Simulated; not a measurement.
# Cl6H2Si2Sn: one molecule under many settings, part 2 of 2

Gaussian basis; the settings change from run to run.

## 7. PBE0/def2-TZVP

Set apart from the defaults: atoms shaken by 0.08 Å, relativity set to none.

File in.yaml:

```yaml
crystal:
  periodic: [false, false, false]
  atoms:
    - {symbol: Cl, position_ang: [-3.014787, -0.119344, 0.679660]}
    - {symbol: Si, position_ang: [-1.172538, 0.685475, 1.486886]}
    - {symbol: Cl, position_ang: [-1.284916, 2.695828, 0.888740]}
    - {symbol: Cl, position_ang: [-1.351113, 0.649552, 3.575481]}
    - {symbol: Sn, position_ang: [0.721288, -0.712214, 0.716959]}
    - {symbol: Si, position_ang: [0.704588, -0.416445, -1.989617]}
    - {symbol: Cl, position_ang: [0.753354, 1.603578, -2.495708]}
    - {symbol: Cl, position_ang: [-1.092662, -1.219568, -2.623665]}
    - {symbol: Cl, position_ang: [2.333564, -1.482281, -2.658561]}
    - {symbol: H, position_ang: [2.450066, 0.272156, 1.155238]}
    - {symbol: H, position_ang: [0.781514, -2.212907, 1.072230]}
basis:
  gaussian: {orbitals: def2-TZVP}
hamiltonian: {xc: {name: PBE0}, pseudopotentials: {relativity: none}}
output: {forces: true}
```

On the command line:

```
> dft run in.yaml --threads 4 --pin off --events-out ev --progress --plain --max-ram 66560MiB --backend cuda --devices 0, --max-vram 37GiB
```

The log of the run (excerpt; [...] marks lines left out):

```text
Functional definition: PBE0
  name "PBE0"
  cite "Adamo & Barone, J. Chem. Phys. 110, 6158 (1999) doi:10.1063/1.478522"
  cite "Perdew, Burke & Ernzerhof, Phys. Rev. Lett. 77, 3865 (1996) doi:10.1103/PhysRevLett.77.3865"
  parent pbe
[...]
2693 factors; their error is unknown
[...]
mean field -96734.88969549 eV, -3554.9416270460 hartree, gradient 3.6e-5 eV, S^2 0.000000; 0 other end points of the search recorded, 0 dependent functions left out
[...]
reference -96734.88974206 eV, -3554.9416287574 hartree; 77, 77 occupied and 281, 281 virtual orbitals, 2693 factors
Total energy: -96734.88974206 eV, -3554.9416287574 hartree
Atom 0 at    -3.014787    -0.119344     0.679660 Å, force     1.423681     0.405251     0.633008 eV/Å
Atom 1 at    -1.172538     0.685475     1.486886 Å, force    -2.594557     0.908845     0.460256 eV/Å
Atom 2 at    -1.284916     2.695828     0.888740 Å, force     0.397511    -1.076187     0.300046 eV/Å
Atom 3 at    -1.351113     0.649552     3.575481 Å, force     0.119316     0.007332    -0.878312 eV/Å
Atom 4 at     0.721288    -0.712214     0.716959 Å, force     2.720588     4.097228    -1.919237 eV/Å
Atom 5 at     0.704588    -0.416445    -1.989617 Å, force    -0.338396     0.167462     1.314505 eV/Å
Atom 6 at     0.753354     1.603578    -2.495708 Å, force     0.115176    -0.908590    -0.011741 eV/Å
Atom 7 at    -1.092662    -1.219568    -2.623665 Å, force     0.558092     0.161799    -0.189787 eV/Å
Atom 8 at     2.333564    -1.482281    -2.658561 Å, force    -0.366353     0.317370    -0.225470 eV/Å
Atom 9 at     2.450066     0.272156     1.155238 Å, force    -2.072367    -1.225370    -0.353269 eV/Å
Atom 10 at     0.781514    -2.212907     1.072230 Å, force     0.037309    -2.855140     0.869999 eV/Å
Dipole moment:     0.315989    -0.317552     0.098067 e Å
```

It took 6 s on 1 × H100 (card shared with other runs) with 4 threads of AMD EPYC 7R13, shared host; peak host memory 1.2 GiB.

Largest force 5.279 eV/Å, dipole 2.20 D.

## 8. r2SCAN/def2-mTZVPP

Options: coordinates scaled by 0.96, D4 dispersion, the search for lower states set to off.

File in.yaml:

```yaml
crystal:
  periodic: [false, false, false]
  atoms:
    - {symbol: Cl, position_ang: [-2.816777, -0.223310, 0.796038]}
    - {symbol: Si, position_ang: [-1.190162, 0.638506, 1.468612]}
    - {symbol: Cl, position_ang: [-1.193242, 2.505615, 0.872708]}
    - {symbol: Cl, position_ang: [-1.249864, 0.618755, 3.429530]}
    - {symbol: Sn, position_ang: [0.802991, -0.521710, 0.615896]}
    - {symbol: Si, position_ang: [0.721747, -0.337362, -1.834672]}
    - {symbol: Cl, position_ang: [0.771179, 1.545671, -2.375687]}
    - {symbol: Cl, position_ang: [-0.935567, -1.129310, -2.518304]}
    - {symbol: Cl, position_ang: [2.236107, -1.258520, -2.675706]}
    - {symbol: H, position_ang: [2.153961, 0.201627, 1.183648]}
    - {symbol: H, position_ang: [0.762505, -2.094584, 1.057617]}
basis:
  gaussian: {orbitals: def2-mTZVPP}
hamiltonian: {xc: {name: r2SCAN}, dispersion: d4}
scf: {lower_state_search: off}
output: {forces: true}
```

On the command line:

```
> dft run in.yaml --threads 4 --pin off --events-out ev --progress --plain --max-ram 66560MiB --backend cpu
```

The log of the run (excerpt; [...] marks lines left out):

```text
Functional definition: r2SCAN
  name "r2SCAN"
  cite "Furness, Kaplan, Ning, Perdew & Sun, J. Phys. Chem. Lett. 11, 8208 (2020) doi:10.1021/acs.jpclett.0c02405"
  cite "Furness, Kaplan, Ning, Perdew & Sun, J. Phys. Chem. Lett. 11, 9248 (2020) doi:10.1021/acs.jpclett.0c03077"
  parent r2scan
[...]
2553 factors; their error is unknown
[...]
mean field -96761.24279831 eV, -3555.9100857119 hartree, gradient 8.4e-6 eV, S^2 0.000000; 0 other end points of the search recorded, 0 dependent functions left out
[...]
reference -96761.24281577 eV, -3555.9100863535 hartree; 77, 77 occupied and 185, 185 virtual orbitals, 2553 factors
Total energy: -96761.42431135 eV, -3555.9167561931 hartree
Atom 0 at    -2.816777    -0.223310     0.796038 Å, force    -1.982976    -1.090633    -0.835805 eV/Å
Atom 1 at    -1.190162     0.638506     1.468612 Å, force     1.032154    -0.608224    -0.329225 eV/Å
Atom 2 at    -1.193242     2.505615     0.872708 Å, force     0.029995     2.296038    -0.740717 eV/Å
Atom 3 at    -1.249864     0.618755     3.429530 Å, force    -0.040368    -0.042688     2.396734 eV/Å
Atom 4 at     0.802991    -0.521710     0.615896 Å, force    -0.001578     0.001106    -0.001212 eV/Å
Atom 5 at     0.721747    -0.337362    -1.834672 Å, force     0.132875    -0.146763     1.226562 eV/Å
Atom 6 at     0.771179     1.545671    -2.375687 Å, force     0.073952     2.326649    -0.633289 eV/Å
Atom 7 at    -0.935567    -1.129310    -2.518304 Å, force    -2.044363    -0.991623    -0.811519 eV/Å
Atom 8 at     2.236107    -1.258520    -2.675706 Å, force     1.862576    -1.136073    -0.993838 eV/Å
Atom 9 at     2.153961     0.201627     1.183648 Å, force     0.930192     0.457083     0.402646 eV/Å
Atom 10 at     0.762505    -2.094584     1.057617 Å, force     0.007540    -1.064872     0.319663 eV/Å
Dipole moment:     0.133204    -0.086305     0.102576 e Å
Checks for a lower state left out: stability, starts, cluster_reference, orbital_swaps, neighbouring_geometries, increment
```

Run time: 5.5 s. Hardware: 4 threads of AMD EPYC 7R13, shared host.

Largest force 2.413 eV/Å, dipole 0.91 D.

## 9. wB97M-V/def2-TZVP

Set apart from the defaults: atoms shaken by 0.03 Å.

File in.yaml:

```yaml
crystal:
  periodic: [false, false, false]
  atoms:
    - {symbol: Cl, position_ang: [-2.889234, -0.231678, 0.788961]}
    - {symbol: Si, position_ang: [-1.225165, 0.650314, 1.505992]}
    - {symbol: Cl, position_ang: [-1.229726, 2.614465, 0.864245]}
    - {symbol: Cl, position_ang: [-1.288158, 0.624159, 3.562425]}
    - {symbol: Sn, position_ang: [0.808881, -0.576038, 0.623037]}
    - {symbol: Si, position_ang: [0.796321, -0.373148, -1.938199]}
    - {symbol: Cl, position_ang: [0.716172, 1.620426, -2.483738]}
    - {symbol: Cl, position_ang: [-0.908872, -1.229786, -2.638586]}
    - {symbol: Cl, position_ang: [2.326974, -1.351679, -2.790796]}
    - {symbol: H, position_ang: [2.279240, 0.182275, 1.239784]}
    - {symbol: H, position_ang: [0.775017, -2.158868, 1.155575]}
basis:
  gaussian: {orbitals: def2-TZVP}
hamiltonian: {xc: {name: wB97M-V}}
```

On the command line:

```
> dft run in.yaml --threads 4 --pin off --events-out ev --progress --plain --max-ram 66560MiB --backend cuda --devices 0, --max-vram 37GiB
```

The log of the run (excerpt; [...] marks lines left out):

```text
Functional definition: wB97M-V
  name "wB97M-V"
  cite "Mardirossian & Head-Gordon, J. Chem. Phys. 144, 214110 (2016) doi:10.1063/1.4952647"
  cite "Becke, J. Chem. Phys. 107, 8554 (1997) doi:10.1063/1.475007"
  cite "Vydrov & Van Voorhis, J. Chem. Phys. 133, 244103 (2010) doi:10.1063/1.3521275"
  # Of w^i u^j: cxij and so on, Table III.
[...]
  gx(w, u) = 1 - cx + cx01*u + cx10*w
  gss(w, u) = css00 + css04*u^4 + css10*w + css20*w^2 + css43*w^4*u^3
  gos(w, u) = cos00 + cos10*w + (cos20 + cos21*u)*w^2 + (cos60 + cos61*u)*w^6
[...]
      + integral(e_c_pw_mod_opposite_spin*gos(b97_w_opposite, b97_u_opposite)) + vv10(b, c)
2602 factors; their error is unknown
470 factors; integrals over basis functions are off by at most 2.6e-5 eV
[...]
mean field -96761.40637389 eV, -3555.9160970036 hartree, gradient 7.8e-5 eV, S^2 0.000000; 0 other end points of the search recorded, 0 dependent functions left out
reference -96761.40644184 eV, -3555.9160995007 hartree; 77, 77 occupied and 281, 281 virtual orbitals, 2602 factors
Total energy: -96761.40644184 eV, -3555.9160995007 hartree
```

Wall time 8.5 s (1 × H100 (card shared with other runs) with 4 threads of AMD EPYC 7R13, shared host); peak host memory 1.1 GiB.

## 10. CAM-B3LYP/def2-TZVPP

This run has D3(BJ) with three-body dispersion.

File in.yaml:

```yaml
crystal:
  periodic: [false, false, false]
  atoms:
    - {symbol: Cl, position_ang: [-2.934143, -0.232615, 0.829206]}
    - {symbol: Si, position_ang: [-1.239752, 0.665110, 1.529804]}
    - {symbol: Cl, position_ang: [-1.242961, 2.610015, 0.909071]}
    - {symbol: Cl, position_ang: [-1.301941, 0.644536, 3.572427]}
    - {symbol: Sn, position_ang: [0.836449, -0.543448, 0.641558]}
    - {symbol: Si, position_ang: [0.751820, -0.351419, -1.911117]}
    - {symbol: Cl, position_ang: [0.803311, 1.610074, -2.474674]}
    - {symbol: Cl, position_ang: [-0.974549, -1.176365, -2.623233]}
    - {symbol: Cl, position_ang: [2.329278, -1.310958, -2.787194]}
    - {symbol: H, position_ang: [2.243710, 0.210028, 1.232967]}
    - {symbol: H, position_ang: [0.794277, -2.181859, 1.101684]}
basis:
  gaussian: {orbitals: def2-TZVPP}
hamiltonian: {xc: {name: CAM-B3LYP}, dispersion: d3bjatm}
output: {forces: true}
```

Launched as before.

The log of the run (excerpt; [...] marks lines left out):

```text
Functional definition: CAM-B3LYP
  name "CAM-B3LYP"
  cite "Yanai, Tew & Handy, Chem. Phys. Lett. 393, 51 (2004) doi:10.1016/j.cplett.2004.06.011"
  cite "Iikura, Tsuneda, Yanai & Hirao, J. Chem. Phys. 115, 3540 (2001) doi:10.1063/1.1383587"
  cite "Becke, Phys. Rev. A 38, 3098 (1988) doi:10.1103/PhysRevA.38.3098"
  cite "Lee, Yang & Parr, Phys. Rev. B 37, 785 (1988) doi:10.1103/PhysRevB.37.785"
  cite "Vosko, Wilk & Nusair, Can. J. Phys. 58, 1200 (1980) doi:10.1139/p80-159"
[...]
  # Exact exchange under (alpha + beta erf(omega r))/r, Becke's under what is left of 1/r.
[...]
3010 factors; their error is unknown
521 factors; integrals over basis functions are off by at most 1.0e-5 eV
[...]
mean field -96768.98814140 eV, -3556.1947218206 hartree, gradient 6.3e-5 eV, S^2 0.000000; 0 other end points of the search recorded, 0 dependent functions left out
[...]
Atom 1 at    -1.239752     0.665110     1.529804 Å, force     0.056955    -0.034116    -0.007745 eV/Å
Atom 2 at    -1.242961     2.610015     0.909071 Å, force    -0.002280     0.011774    -0.003618 eV/Å
Atom 3 at    -1.301941     0.644536     3.572427 Å, force    -0.000598     0.000115     0.008761 eV/Å
Atom 4 at     0.836449    -0.543448     0.641558 Å, force     0.013301    -0.008633     0.010266 eV/Å
Atom 5 at     0.751820    -0.351419    -1.911117 Å, force     0.015653    -0.012915     0.063731 eV/Å
Atom 6 at     0.803311     1.610074    -2.474674 Å, force    -0.000183     0.011116    -0.005232 eV/Å
Atom 7 at    -0.974549    -1.176365    -2.623233 Å, force    -0.010346    -0.003555    -0.006104 eV/Å
Atom 8 at     2.329278    -1.310958    -2.787194 Å, force     0.006574    -0.004052    -0.004140 eV/Å
Atom 9 at     2.243710     0.210028     1.232967 Å, force    -0.071690    -0.040314    -0.029665 eV/Å
Atom 10 at     0.794277    -2.181859     1.101684 Å, force     0.003804     0.084398    -0.022647 eV/Å
Dipole moment:     0.219448    -0.142191     0.168999 e Å
```

Wall time 6 s (1 × H100 (card shared with other runs) with 4 threads of AMD EPYC 7R13, shared host); peak host memory 1.3 GiB.

Largest force 0.087 eV/Å, dipole 1.50 D.

## 11. The runs in one table

| level | charge | multiplicity | geometry | functions | energy (eV) | time |
| --- | --- | --- | --- | --- | --- | --- |
| SVWN5/def2-SVPD | 0 | 1 | shaken | 258 | -96422.442 | 18 s |
| B3LYP5/def2-mTZVP | 1 | 2 | relaxed | 218 | -96744.498 | 28 s |
| B2GP-PLYP/def2-mTZVPP | 0 | 1 | relaxed, point charge | 262 | -96717.020 | 14 s |
| B97/def2-TZVPP | 0 | 1 | relaxed | 414 | -96755.614 | 5.5 s |
| BLYP/ANO-RCC-VTZP | 0 | 1 | relaxed | 368 | -259278.759 | 9.5 s |
| PBE0/def2-TZVP | 0 | 1 | shaken | 358 | -96734.890 | 6 s |
| r2SCAN/def2-mTZVPP | 0 | 1 | scaled | 262 | -96761.424 | 5.5 s |
| wB97M-V/def2-TZVP | 0 | 1 | shaken | 358 | -96761.406 | 8.5 s |
| CAM-B3LYP/def2-TZVPP | 0 | 1 | relaxed | 414 | -96769.674 | 6 s |

## 12. What came out

This closing draws on all 2 parts.

| quantity | value |
| --- | --- |
| runs | 9 |
| quickest | B97/def2-TZVPP, 5.5 s |
| slowest | B3LYP5/def2-mTZVP, 28 s |
| spread of total energies, same state and geometry | 162523.1 eV |

Run time spans a factor of 5, from B97/def2-TZVPP to B3LYP5/def2-mTZVP. The jobs differ in tasks and options as well as level. The totals spread over 162523 eV; they can't be compared across methods or bases. Some of these runs are scalar-relativistic and others not, which shifts the totals of all-electron atoms past neon by several eV an atom and more; core potentials, where a basis has them, take the core out of the total altogether. At the PBE0-D4/def2-TZVP geometry and in the same state, the sound runs without point charges leave forces up to 0.09 eV/Å (CAM-B3LYP/def2-TZVPP), against 5.3 eV/Å where the atoms were moved.
